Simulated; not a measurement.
# BiTeBr: the effect of functional

BiTeBr:

```
Bi Te Br
1.0
     4.33817    0.00000    0.00000
    -2.16908    3.75696    0.00000
     0.00000    0.00000    6.85286
Bi Te Br
1 1 1
Direct
  0.00000 0.00000 0.00615
  0.33333 0.66667 0.26093
  0.66667 0.33333 0.73292
```

The cell is a database's computed one.

The cell isn't the ideal one: volume scaled by 1.02.

Alike in all runs:

```yaml
Program: an electronic-structure code
Task: single point
Potentials_or_basis: all-electron LAPW, scalar-relativistic
Cutoff: 190 eV (chosen from the basis error)
Basis_error_allowed: 0.002 eV/atom
k_mesh: 7 × 7 × 4
Occupations: fermi-dirac, width 0.05 eV
Spin: no spin polarisation
```

```tsv
functional	gap on the mesh (eV)	pressure (GPa)	largest force (eV/Å)
LDA	1.15	-2.9	0.34
PBEsol	?	?	?
r2SCAN	1.57	-0.7	0.20
```

**Question.** What does the run with functional PBEsol give?

**Answer.** gap on the mesh 1.21 eV; pressure -1.8 GPa; largest force 0.24 eV/Å.

Caveats: spin-orbit coupling is left out, which as a rule narrows the gap of such compounds by several tenths of an eV; an odd mesh through Γ misses points on the zone boundary, where band edges often lie; this functional lacks dispersion, which binds the layers, so the pressure and a relaxed spacing across them are unreliable (some runs).

Wall times with 3 atoms in the input: LDA single point, 23 s; r2SCAN single point, 30 s; PBEsol single point, 30 s. They ran on 2 threads of AMD EPYC 7R43 (Zen 3). The times give a sense of scale, and aren't a controlled comparison. The hosts were shared, so the times are rough. The program was a development build.
